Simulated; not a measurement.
# Al₂H₄Br₂: one molecule under many settings, part 2 of 2

Gaussian basis; the settings change from run to run. The steps go on from the part before.

## (6) PBE0-DH/pcseg-2

Options: charge -1, multiplicity 2, the search for lower states set to light.

File in.yaml:

```yaml
crystal:
  periodic: [false, false, false]
  atoms:
    - {symbol: Al, position_ang: [-0.756826, 1.488660, -0.271106]}
    - {symbol: Br, position_ang: [1.346385, 0.836403, 0.833900]}
    - {symbol: Al, position_ang: [0.756758, -1.488683, 0.271076]}
    - {symbol: Br, position_ang: [-1.345568, -0.836285, -0.835494]}
    - {symbol: H, position_ang: [-0.384859, 2.226574, -1.610209]}
    - {symbol: H, position_ang: [-1.752481, 1.976771, 0.845534]}
    - {symbol: H, position_ang: [1.752785, -1.978144, -0.844475]}
    - {symbol: H, position_ang: [0.383805, -2.225275, 1.610784]}
basis:
  gaussian: {orbitals: pcseg-2}
total_charge: -1
magnetization: {spin_polarized: true, initial_magnetization: 1}
hamiltonian: {xc: {name: PBE0-DH}}
scf: {lower_state_search: light}
output: {forces: true}
```

The run is started by

```
$ dft run in.yaml --threads 4 --pin off --events-out ev --progress --plain --max-ram 10444MiB
```

The program printed:

```text
Functional definition: PBE0-DH
  name "PBE0-DH"
  cite "Brémond & Adamo, J. Chem. Phys. 135, 024106 (2011) doi:10.1063/1.3604569"
  cite "Perdew, Burke & Ernzerhof, Phys. Rev. Lett. 77, 3865 (1996) doi:10.1103/PhysRevLett.77.3865"
  parameter a = 1/2
  parameter c = 1/8
  exchange = (1 - a)*pbe_x + a*exact_x
  correlation = (1 - c)*pbe_c + c*(mp2_os + mp2_ss)
1325 factors; integrals over basis functions are off by at most 8.9e-4 eV
mean field evaluation 1: about -153324.7671 eV, gradient 1.4e1 eV
mean field evaluation 2: about -153324.8755 eV, gradient 1.5e1 eV
mean field evaluation 4: about -153326.0637 eV, gradient 1.2e0 eV
mean field evaluation 8: about -153326.0732 eV, gradient 4.8e-2 eV
mean field evaluation 16: about -153326.0732 eV, gradient 2.6e-4 eV
mean field evaluation 32: about -153326.0315 eV, gradient 7.3e-1 eV
mean field -153326.07322960 eV, -5634.6292630426 hartree, gradient 5.5e-6 eV, S^2 0.755289; 6 other end points of the search recorded, 0 dependent functions left out
28 core orbitals not correlated: weight in the atoms' cores, before any rotation towards them, 0.999 or more for the frozen orbitals, at most 0.001 for the correlated occupied ones
reference -153326.07325936 eV, -5634.6292641363 hartree; 23, 22 occupied and 159, 160 virtual orbitals, 1325 factors
second order -21.59992644 eV of doubles, -0.00000000 eV of singles
the calculation of the forces begins
Total energy: -153328.77325016 eV, -5634.7284869682 hartree
Atom 0 at    -0.756826     1.488660    -0.271106 Å, force    -0.314766     0.617671    -0.111201 eV/Å
Atom 1 at     1.346385     0.836403     0.833900 Å, force    -0.090829    -0.056214    -0.056337 eV/Å
Atom 2 at     0.756758    -1.488683     0.271076 Å, force     0.313081    -0.618132     0.113545 eV/Å
Atom 3 at    -1.345568    -0.836285    -0.835494 Å, force     0.090926     0.056254     0.056378 eV/Å
Atom 4 at    -0.384859     2.226574    -1.610209 Å, force    -0.005249     0.067628    -0.059117 eV/Å
Atom 5 at    -1.752481     1.976771     0.845534 Å, force    -0.057400     0.057397     0.035176 eV/Å
Atom 6 at     1.752785    -1.978144    -0.844475 Å, force     0.058513    -0.057885    -0.036184 eV/Å
Atom 7 at     0.383805    -2.225275     1.610784 Å, force     0.005723    -0.066719     0.057740 eV/Å
Dipole moment:     0.000395     0.000047    -0.000555 e Å
```

Run time: 37 s. Hardware: 4 threads of Arm Neoverse V2, shared host; peak memory 1.1 GiB.

Largest force 0.702 eV/Å, ⟨S²⟩ 0.755.

## (7) RPA/pcseg-2

Options: unrestricted orbitals, a point charge of 0.50 e beside it.

Edit in.yaml of step 6 so:

```diff
@@ -12,7 +12,5 @@
 basis:
-  gaussian: {orbitals: pcseg-2}
-total_charge: -1
-magnetization: {spin_polarized: true, initial_magnetization: 1}
-hamiltonian: {xc: {name: PBE0-DH}}
-scf: {lower_state_search: light}
-output: {forces: true}
+  gaussian: {orbitals: pcseg-2, point_charges: [{charge: 0.50, position_ang: [5.580, -0.799, -0.536]}]}
+magnetization: {spin_polarized: true, initial_magnetization: 0}
+hamiltonian: {xc: {name: HF}}
+correlation: {method: rpa}
```

Launched as before.

The program printed:

```text
Functional definition: HF
  name "HF"
  cite "Fock, Z. Phys. 61, 126 (1930) doi:10.1007/BF01340294"
  parent pbe
  exchange = exact_x
  correlation = 0
1325 factors; integrals over basis functions are off by at most 8.9e-4 eV
mean field evaluation 1: about -153231.4204 eV, gradient 1.1e1 eV
mean field evaluation 2: about -153231.4347 eV, gradient 1.1e1 eV
mean field evaluation 4: about -153232.5199 eV, gradient 1.5e0 eV
mean field evaluation 8: about -153232.5340 eV, gradient 5.6e-4 eV
mean field -153232.53400173 eV, -5631.1917598217 hartree, gradient 4.3e-6 eV, S^2 0.000000; 0 other end points of the search recorded, 0 dependent functions left out
28 core orbitals not correlated: weight in the atoms' cores, before any rotation towards them, 0.999 or more for the frozen orbitals, at most 0.001 for the correlated occupied ones
reference -153232.53400173 eV, -5631.1917598217 hartree; 22, 22 occupied and 160, 160 virtual orbitals, 1325 factors
Total energy: -153252.79061796 eV, -5631.9361767377 hartree
```

Run time: 5.5 s. Hardware: 4 threads of Arm Neoverse V2, shared host; peak memory 0.77 GiB.

⟨S²⟩ 0.000.

## (8) HF/def2-TZVPP

Set apart from the defaults: high accuracy.

Edit in.yaml of step 7 so:

```diff
@@ -12,5 +12,5 @@
 basis:
-  gaussian: {orbitals: pcseg-2, point_charges: [{charge: 0.50, position_ang: [5.580, -0.799, -0.536]}]}
-magnetization: {spin_polarized: true, initial_magnetization: 0}
+  gaussian: {orbitals: def2-TZVPP}
 hamiltonian: {xc: {name: HF}}
-correlation: {method: rpa}
+accuracy: high
+output: {forces: true}
```

Same command.

The program printed:

```text
Functional definition: HF
  name "HF"
  cite "Fock, Z. Phys. 61, 126 (1930) doi:10.1007/BF01340294"
  parent pbe
  exchange = exact_x
  correlation = 0
3780 factors; integrals over basis functions are off by at most 1.1e-8 eV
mean field evaluation 1: about -153230.2691 eV, gradient 1.5e1 eV
mean field evaluation 2: about -153230.5045 eV, gradient 1.6e1 eV
mean field evaluation 4: about -153231.6611 eV, gradient 2.4e0 eV
mean field evaluation 8: about -153231.6844 eV, gradient 1.1e-1 eV
mean field evaluation 16: about -153231.6845 eV, gradient 7.7e-8 eV
mean field -153231.68445942 eV, -5631.1605397175 hartree, gradient 7.7e-8 eV, S^2 0.000000; 0 other end points of the search recorded, 0 dependent functions left out
the calculation of the forces begins
reference -153231.68445942 eV, -5631.1605397175 hartree; 50, 50 occupied and 186, 186 virtual orbitals, 3780 factors
Total energy: -153231.68445942 eV, -5631.1605397175 hartree
Atom 0 at    -0.756826     1.488660    -0.271106 Å, force    -0.187007     0.366200    -0.065204 eV/Å
Atom 1 at     1.346385     0.836403     0.833900 Å, force     0.159883     0.099022     0.099005 eV/Å
Atom 2 at     0.756758    -1.488683     0.271076 Å, force     0.185962    -0.366375     0.068421 eV/Å
Atom 3 at    -1.345568    -0.836285    -0.835494 Å, force    -0.159882    -0.098901    -0.099140 eV/Å
Atom 4 at    -0.384859     2.226574    -1.610209 Å, force    -0.064195    -0.044664     0.147917 eV/Å
Atom 5 at    -1.752481     1.976771     0.845534 Å, force     0.095629    -0.016206    -0.138421 eV/Å
Atom 6 at     1.752785    -1.978144    -0.844475 Å, force    -0.094876     0.015719     0.137025 eV/Å
Atom 7 at     0.383805    -2.225275     1.610784 Å, force     0.064486     0.045204    -0.149602 eV/Å
Dipole moment:    -0.000006    -0.000013    -0.000236 e Å
```

Run time: 15 s. Hardware: 4 threads of Arm Neoverse V2, shared host; peak memory 1.6 GiB.

Largest force 0.417 eV/Å, dipole 0.00 D.

## (9) PBE/6-31G*

Set apart from the defaults: atoms shaken by 0.15 Å.

File in.yaml:

```yaml
crystal:
  periodic: [false, false, false]
  atoms:
    - {symbol: Al, position_ang: [-0.476783, 1.387700, -0.361143]}
    - {symbol: Br, position_ang: [1.223258, 1.082747, 0.812431]}
    - {symbol: Al, position_ang: [0.644127, -1.833706, -0.168654]}
    - {symbol: Br, position_ang: [-1.300800, -0.915468, -0.925549]}
    - {symbol: H, position_ang: [-0.327112, 2.156446, -1.729916]}
    - {symbol: H, position_ang: [-1.815910, 2.091668, 0.791730]}
    - {symbol: H, position_ang: [1.497786, -1.953367, -0.829658]}
    - {symbol: H, position_ang: [0.568757, -2.334361, 1.821707]}
basis:
  gaussian: {orbitals: "6-31G*"}
hamiltonian: {xc: {name: PBE}}
output: {forces: true}
```

The command is unchanged.

The program printed:

```text
Functional definition: PBE
  name "PBE"
  cite "Perdew, Burke & Ernzerhof, Phys. Rev. Lett. 77, 3865 (1996) doi:10.1103/PhysRevLett.77.3865"
  parent pbe
  parameter kappa = 0.804
  parameter beta = 0.06672455060314922
  exchange = pbe_x(kappa = kappa, mu = beta*pi^2/3)
  correlation = pbe_c(beta = beta)
1300 factors; their error is unknown
mean field evaluation 1: about -153301.5025 eV, gradient 2.2e1 eV
mean field evaluation 2: about -153301.9345 eV, gradient 1.7e1 eV
mean field evaluation 4: about -153303.3009 eV, gradient 9.7e-1 eV
mean field evaluation 8: about -153303.3035 eV, gradient 1.3e-2 eV
mean field evaluation 16: about -153303.2725 eV, gradient 3.4e-5 eV
mean field -153303.27245179 eV, -5633.7913499130 hartree, gradient 3.4e-5 eV, S^2 0.000000; 0 other end points of the search recorded, 0 dependent functions left out
the calculation of the forces begins
reference -153303.27250382 eV, -5633.7913518250 hartree; 50, 50 occupied and 66, 66 virtual orbitals, 1300 factors
Total energy: -153303.27250382 eV, -5633.7913518250 hartree
Atom 0 at    -0.476783     1.387700    -0.361143 Å, force    -5.100035     2.453224    -0.497413 eV/Å
Atom 1 at     1.223258     1.082747     0.812431 Å, force     3.786165    -1.271979     2.175065 eV/Å
Atom 2 at     0.644127    -1.833706    -0.168654 Å, force   -14.849040     2.011007    15.919270 eV/Å
Atom 3 at    -1.300800    -0.915468    -0.925549 Å, force    -1.086454    -0.146447    -0.608314 eV/Å
Atom 4 at    -0.327112     2.156446    -1.729916 Å, force     0.115595    -0.157804    -0.395468 eV/Å
Atom 5 at    -1.815910     2.091668     0.791730 Å, force     1.284626    -0.947393    -1.341576 eV/Å
Atom 6 at     1.497786    -1.953367    -0.829658 Å, force    15.859301    -2.370222   -12.664509 eV/Å
Atom 7 at     0.568757    -2.334361     1.821707 Å, force    -0.010157     0.429614    -2.587054 eV/Å
Dipole moment:     0.225473    -0.779947    -0.434230 e Å
```

Run time: 1.4 s. Hardware: 4 threads of Arm Neoverse V2, shared host.

Largest force 21.862 eV/Å, dipole 4.42 D.

## (10) MP2/cc-pVDZ

Options: density fitting with cc-pVTZ-jkfit.

File in.yaml:

```yaml
crystal:
  periodic: [false, false, false]
  atoms:
    - {symbol: Al, position_ang: [-0.756826, 1.488660, -0.271106]}
    - {symbol: Br, position_ang: [1.346385, 0.836403, 0.833900]}
    - {symbol: Al, position_ang: [0.756758, -1.488683, 0.271076]}
    - {symbol: Br, position_ang: [-1.345568, -0.836285, -0.835494]}
    - {symbol: H, position_ang: [-0.384859, 2.226574, -1.610209]}
    - {symbol: H, position_ang: [-1.752481, 1.976771, 0.845534]}
    - {symbol: H, position_ang: [1.752785, -1.978144, -0.844475]}
    - {symbol: H, position_ang: [0.383805, -2.225275, 1.610784]}
basis:
  gaussian: {orbitals: cc-pVDZ, fitting: {mean_field: cc-pVTZ-jkfit}}
hamiltonian: {xc: {name: HF}}
correlation: {method: mp2}
```

Launched as before.

The program printed:

```text
Functional definition: HF
  name "HF"
  cite "Fock, Z. Phys. 61, 126 (1930) doi:10.1007/BF01340294"
  parent pbe
  exchange = exact_x
  correlation = 0
776 factors; integrals over basis functions are off by at most 4.3e-2 eV
mean field evaluation 1: about -153228.4167 eV, gradient 1.4e1 eV
mean field evaluation 2: about -153229.2920 eV, gradient 4.2e0 eV
mean field evaluation 4: about -153229.3820 eV, gradient 1.3e-1 eV
mean field evaluation 8: about -153229.3824 eV, gradient 1.8e-6 eV
mean field -153229.38238178 eV, -5631.0759399245 hartree, gradient 1.8e-6 eV, S^2 0.000000; 0 other end points of the search recorded, 0 dependent functions left out
28 core orbitals not correlated: weight in the atoms' cores, before any rotation towards them, 0.998 or more for the frozen orbitals, at most 0.002 for the correlated occupied ones
reference -153229.38238178 eV, -5631.0759399245 hartree; 22, 22 occupied and 60, 60 virtual orbitals, 776 factors
second order -10.97399316 eV of doubles, -0.00000000 eV of singles
Total energy: -153240.35637494 eV, -5631.4792267349 hartree
```

Run time: 0.7 s. Hardware: 4 threads of Arm Neoverse V2, shared host.

## (11) All runs side by side

| level | charge | multiplicity | geometry | functions | energy (eV) | time |
| --- | --- | --- | --- | --- | --- | --- |
| wB97/aug-cc-pVTZ | 0 | 1 | shaken | 310 | -153364.915 | 17 s |
| B97M-V/def2-SVP | 0 | 1 | relaxed | 120 | -153306.306 | 3 s |
| r2SCAN/STO-3G | 0 | 1 | shaken | 58 | -151667.132 | 1.1 s |
| RPBE/def2-TZVP | -1 | 2 | shaken, point charge | 194 | -153350.508 | 8.5 s |
| PBE0-DH/pcseg-2 | -1 | 2 | relaxed | 210 | -153328.773 | 37 s |
| RPA/pcseg-2 | 0 | 1 | relaxed, point charge | 210 | -153252.791 | 5.5 s |
| HF/def2-TZVPP | 0 | 1 | relaxed | 236 | -153231.684 | 15 s |
| PBE/6-31G* | 0 | 1 | shaken | 116 | -153303.273 | 1.4 s |
| MP2/cc-pVDZ | 0 | 1 | relaxed | 110 | -153240.356 | 0.7 s |

## (12) Results

This closing draws on all 2 parts.

```
                                         quantity                  value
                                             runs                      9
                                         quickest     MP2/cc-pVDZ, 0.7 s
                                          slowest  PBE0-DH/pcseg-2, 37 s
spread of total energies, same state and geometry                74.6 eV
                  dipole, same state and geometry         0.00 to 0.00 D
```

In words: PBE0-DH/pcseg-2 took 53 times as long as MP2/cc-pVDZ. The jobs differ in tasks and options as well as level. At the PBE0-D4/def2-TZVP geometry and in the same state, runs without warnings or point charges leave forces up to 0.42 eV/Å (HF/def2-TZVPP), against 21.9 eV/Å where the atoms were moved.
